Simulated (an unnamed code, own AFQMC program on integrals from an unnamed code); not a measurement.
# WSiH2 (septet): AFQMC on the coupled-cluster ladder at distance W1–Si2 = 1.998 Å, def2-SVP, part 2 of 2

unnamed code, Gaussian basis, and an in-house AFQMC program on its integrals; all values are calculated; def2-SVP, frozen cores. The steps go on from the part before.

### 8 wB97M-V (unrestricted)

Input file in.yaml:

```yaml
crystal:
  periodic: [false, false, false]
  atoms:
    - {symbol: W, position_ang: [0.000000, 0.000000, 0.289126]}
    - {symbol: Si, position_ang: [0.000000, 0.000000, -1.708874]}
    - {symbol: H, position_ang: [0.000000, -1.223003, -2.558825]}
    - {symbol: H, position_ang: [0.000000, 1.223003, -2.558825]}
basis:
  gaussian: {orbitals: def2-SVP}
magnetization: {spin_polarized: true, initial_magnetization: 6}
hamiltonian: {xc: {name: wB97M-V}}
output: {orbitals: {seedname: orbitals}}
```

On the command line:

```bash
$ dft run in.yaml --threads 1 --pin off --events-out ev --progress --plain --max-ram 8192MiB --backend cpu
```

Output, cut to the lines that bear on the results:

```text
Functional definition: wB97M-V
  name "wB97M-V"
  cite "Mardirossian & Head-Gordon, J. Chem. Phys. 144, 214110 (2016) doi:10.1063/1.4952647"
  cite "Becke, J. Chem. Phys. 107, 8554 (1997) doi:10.1063/1.475007"
  cite "Vydrov & Van Voorhis, J. Chem. Phys. 133, 244103 (2010) doi:10.1063/1.3521275"
  # Of w^i u^j: cxij and so on, Table III.
[...]
  gx(w, u) = 1 - cx + cx01*u + cx10*w
  gss(w, u) = css00 + css04*u^4 + css10*w + css20*w^2 + css43*w^4*u^3
  gos(w, u) = cos00 + cos10*w + (cos20 + cos21*u)*w^2 + (cos60 + cos61*u)*w^6
[...]
      + integral(e_c_pw_mod_opposite_spin*gos(b97_w_opposite, b97_u_opposite)) + vv10(b, c)
587 factors; integrals over basis functions are off by at most 1.1e-3 eV
188 factors; integrals over basis functions are off by at most 5.5e-4 eV
[...]
mean field -9721.91923009 eV, -357.2739419522 hartree, gradient 3.3e-5 eV, S^2 12.004376; 2 other end points of the search recorded, 0 dependent functions left out
reference -9721.91927087 eV, -357.2739434508 hartree; 18, 12 occupied and 42, 48 virtual orbitals, 587 factors
Total energy: -9721.91927087 eV, -357.2739434508 hartree
```

Wall time 12 s (1 thread of AMD EPYC 7R13 (Zen 3), shared host); peak memory 0.74 GiB.

From the report: ⟨S²⟩ of the determinant 12.004 (pure septet: 12.00).

### 9 B2PLYP (unrestricted)

Changes to in.yaml since step 8:

```diff
@@ -10,3 +10,3 @@
 magnetization: {spin_polarized: true, initial_magnetization: 6}
-hamiltonian: {xc: {name: wB97M-V}}
-output: {orbitals: {seedname: orbitals}}
+hamiltonian: {xc: {name: B2PLYP}}
+correlation: {electrons: outside_noble_gas}
```

Launched as before.

Output, cut to the lines that bear on the results:

```text
Functional definition: B2PLYP
  name "B2PLYP"
  cite "Grimme, J. Chem. Phys. 124, 034108 (2006) doi:10.1063/1.2148954"
  cite "Becke, Phys. Rev. A 38, 3098 (1988) doi:10.1103/PhysRevA.38.3098"
  cite "Lee, Yang & Parr, Phys. Rev. B 37, 785 (1988) doi:10.1103/PhysRevB.37.785"
[...]
587 factors; integrals over basis functions are off by at most 1.1e-3 eV
[...]
mean field -9714.23833912 eV, -356.9916744153 hartree, gradient 3.3e-6 eV, S^2 12.006050; 2 other end points of the search recorded, 0 dependent functions left out
9 core orbitals not correlated: weight in the atoms' cores, before any rotation towards them, 0.997 or more for the frozen orbitals, at most 0.001 for the correlated occupied ones
reference -9714.23847047 eV, -356.9916792424 hartree; 9, 3 occupied and 42, 48 virtual orbitals, 587 factors
second order -6.10440543 eV of doubles, -0.00000000 eV of singles
Total energy: -9715.88665993 eV, -357.0522490881 hartree
```

Run time: 3 s. Hardware: 1 thread of AMD EPYC 7R13 (Zen 3), shared host; peak memory 1 GiB.

From the report: ⟨S²⟩ of the determinant 12.006 (pure septet: 12.00).

### 10 Phaseless AFQMC, CISD trial on UHF

It reads the integrals that the CCSD(T) run on this determinant wrote.

On the command line:

```bash
$ afqmc ham --method phaseless --trial cisd --walkers 4000 --populations 20 --least-time 60 --time-step 0.005 --steps-per-block 50 --equilibration-blocks 40 --max-blocks 4000 --target-error 0.00021 --factor-cut 1e-05 --start spin_pure --seed 3008 --release-times 0.24,0.6,1.2,2,3,4.2 --release-step 0.04 --release-every 3 --taylor-order 6
```

Output:

```text
orbitals 51  electrons 9 3  factors 425 of 587
reference energy -356.18519879 Eh
CCSD correlation -0.20285706 Eh in 12 cycles, weight of the determinant in the CISD state 0.8792
energy of the start -356.387797 Eh
 block  time / (1/Eh)  mean weight  energy / Eh
     1     0.250  1.0000  -356.385017
     2     0.500  0.9999  -356.386164
     3     0.750  1.0002  -356.387738
     4     1.000  1.0001  -356.389524
     5     1.250  1.0001  -356.390992
     6     1.500  1.0000  -356.391848
     7     1.750  0.9999  -356.392099
     8     2.000  0.9999  -356.392862
     9     2.250  0.9997  -356.393452
    10     2.500  0.9997  -356.394130
    11     2.750  1.0001  -356.394712
    13     3.250  1.0000  -356.394567
    15     3.750  0.9999  -356.394648
    17     4.250  1.0001  -356.394526
    19     4.750  1.0001  -356.395072
    21     5.250  0.9999  -356.395089
    23     5.750  0.9999  -356.394935
    25     6.250  1.0000  -356.394921
    27     6.750  1.0003  -356.394916
    29     7.250  0.9999  -356.395324
    31     7.750  1.0001  -356.395567
    33     8.250  0.9999  -356.395417
    35     8.750  1.0001  -356.395857
    37     9.250  1.0001  -356.395489
    39     9.750  1.0001  -356.395683
    41    10.250  1.0001  -356.395715
    43    10.750  1.0002  -356.395927
    45    11.250  1.0000  -356.395903
    47    11.750  1.0001  -356.396872
    49    12.250  1.0001  -356.395995
    51    12.750  0.9999  -356.395401
    53    13.250  0.9998  -356.395203
    55    13.750  1.0001  -356.395770
    57    14.250  1.0003  -356.395238
    59    14.750  0.9997  -356.395393
    61    15.250  0.9997  -356.395296
    63    15.750  0.9994  -356.394841
    65    16.250  0.9999  -356.395129
    67    16.750  0.9999  -356.394960
    69    17.250  0.9997  -356.394864
    71    17.750  1.0003  -356.395119
    73    18.250  1.0003  -356.391550
    75    18.750  1.0002  -356.396175
    77    19.250  1.0000  -356.396174
    79    19.750  1.0001  -356.394817
    81    20.250  1.0000  -356.395025
    83    20.750  1.0000  -356.395583
    85    21.250  1.0000  -356.395239
    87    21.750  1.0002  -356.394694
    89    22.250  1.0001  -356.394975
error from the spread of 20 populations
released: time / (1/Eh)  energy / Eh  error  mean overlap
  0.24  -356.395421  0.000095  1.0001
  0.60  -356.174873  0.220613  1.0002
  1.20  -356.395583  0.000084  0.9975
  2.00  -356.395810  0.000104  0.9955
  3.00  -356.395791  0.000100  0.9972
  4.20  -356.395981  0.000207  0.9926
energy -356.395325 +/- 0.000167 Eh
```

Energy -9698.0108 ± 0.0045 eV. Caveats: constraint bias not in the error.

### 11 Phaseless AFQMC, single-determinant trial on UHF

It reads the integrals that the CCSD(T) run on this determinant wrote.

On the command line:

```bash
$ afqmc ham --method phaseless --trial hf --walkers 4000 --populations 20 --least-time 40 --time-step 0.005 --steps-per-block 20 --equilibration-blocks 160 --max-blocks 4000 --target-error 0.0010500000000000002 --factor-cut 1e-05 --start spin_pure --seed 8535 --taylor-order 6
```

Output:

```text
orbitals 51  electrons 9 3  factors 425 of 587
reference energy -356.18519879 Eh
CCSD correlation -0.20285706 Eh in 12 cycles, weight of the determinant in the CISD state 0.8792
energy of the start -356.185350 Eh
 block  time / (1/Eh)  mean weight  energy / Eh
     1     0.100  1.0010  -356.221418
     2     0.200  1.0011  -356.249865
     3     0.300  1.0011  -356.272450
     4     0.400  1.0012  -356.292520
     5     0.500  1.0014  -356.307619
     6     0.600  1.0009  -356.320286
     7     0.700  1.0007  -356.331976
     8     0.800  1.0007  -356.340415
     9     0.900  1.0004  -356.349365
    10     1.000  1.0005  -356.353510
    13     1.300  1.0004  -356.366333
    19     1.900  1.0000  -356.383048
    25     2.500  1.0002  -356.389645
    31     3.100  1.0001  -356.392157
    37     3.700  0.9997  -356.395418
    43     4.300  0.9998  -356.396141
    49     4.900  0.9999  -356.393282
    55     5.500  1.0000  -356.394719
    61     6.100  0.9999  -356.392454
    67     6.700  1.0001  -356.392536
    73     7.300  0.9996  -356.393026
    79     7.900  1.0000  -356.394290
    85     8.500  0.9999  -356.394662
    91     9.100  0.9999  -356.399971
    97     9.700  0.9996  -356.394880
   103    10.300  0.9999  -356.396278
   109    10.900  0.9998  -356.397553
   115    11.500  1.0001  -356.395367
   121    12.100  0.9996  -356.395847
   127    12.700  1.0000  -356.395868
   133    13.300  1.0001  -356.392893
   139    13.900  1.0000  -356.396097
   145    14.500  0.9998  -356.395095
   151    15.100  1.0000  -356.396549
   157    15.700  1.0001  -356.388958
   163    16.300  0.9997  -356.395689
   169    16.900  1.0000  -356.398850
   175    17.500  0.9998  -356.393255
   181    18.100  1.0001  -356.399902
   187    18.700  0.9999  -356.396505
   193    19.300  0.9998  -356.392806
   199    19.900  1.0002  -356.395145
   205    20.500  0.9998  -356.390497
   211    21.100  0.9999  -356.393391
   217    21.700  1.0002  -356.395559
   223    22.300  0.9998  -356.392079
   229    22.900  0.9998  -356.394149
   235    23.500  1.0002  -356.394520
error from the spread of 20 populations
energy -356.394434 +/- 0.000937 Eh
```

Energy -9697.9866 ± 0.0255 eV. Caveats: constraint bias not in the error.

### 12 Free-projection AFQMC, CISD trial on UHF

It reads the integrals that the CCSD(T) run on this determinant wrote.

On the command line:

```bash
$ afqmc ham --method free --trial cisd --walkers 4000 --time-step 0.03 --max-blocks 4000 --target-error 0.00042 --factor-cut 1e-05 --seed 4123 --times 0,0.21,0.42,0.81,1.2,1.8,2.4,3 --taylor-order 8
```

Output:

```text
orbitals 51  electrons 9 3  factors 425 of 587
reference energy -356.18519879 Eh
CCSD correlation -0.20285706 Eh in 12 cycles, weight of the determinant in the CISD state 0.8792
repeat  energy at the last time / Eh  error
    10  -356.395583  0.000151
    20  -356.395577  0.000092
    30  -356.395528  0.000073
time / (1/Eh)  energy / Eh  error  mean overlap
  0.00  -356.388067  0.000019  1.1376
  0.21  -356.390831  0.000027  1.1375
  0.42  -356.392379  0.000033  1.1391
  0.81  -356.393968  0.000027  1.1367
  1.20  -356.394682  0.000042  1.1394
  1.80  -356.395155  0.000054  1.1433
  2.40  -356.395410  0.000054  1.1497
  3.00  -356.395527  0.000071  1.1511
energy -356.395527 +/- 0.000071 Eh
```

Energy -9698.0163 ± 0.0019 eV. The run doesn't count as converged. Caveats: remainder of the start not in the error; start not forgotten.

### 13 All levels side by side

On the UHF determinant, counted from CCSDT(Q) (a yardstick, not exact):

```tsv
level	energy (eV)	from CCSDT(Q) (kcal/mol)	statistical error (kcal/mol)
HF	-9692.2930	+132.22	
MP2	-9697.0907	+21.58	
CCSD	-9697.8130	+4.92	
CCSD(T)	-9697.9863	+0.93	
CCSDT(Q)	-9698.0266	0.00	
Phaseless AFQMC, CISD trial, step 0.005, 4000 walkers	-9698.0108	+0.36	0.10
Phaseless AFQMC, single-determinant trial, step 0.005, 4000 walkers	-9697.9866	+0.92	0.59
```

The functionals' totals stand on their own zeros and serve differences with other points: PBE -9722.228 eV; r2SCAN -9725.894 eV; PBE0 -9721.925 eV; B3LYP -9726.334 eV; wB97M-V -9721.919 eV; B2PLYP -9715.887 eV.

### 14 Summary of results

What follows sums up all 2 parts.

```
                                                      quantity                  value
                                  CCSD(T) on UHF from CCSDT(Q)         +0.93 kcal/mol
              Phaseless AFQMC, CISD trial on UHF from CCSDT(Q)  +0.36 ± 0.10 kcal/mol
Phaseless AFQMC, single-determinant trial on UHF from CCSDT(Q)  +0.92 ± 0.59 kcal/mol
```

On UHF the phaseless walk with the CISD trial lies +0.36 kcal/mol from CCSDT(Q), 3 times its error bar. Error bars are statistical and leave out the constraint, the time step and what remains of the start. W carries a core potential, and spin-orbit coupling is left out.
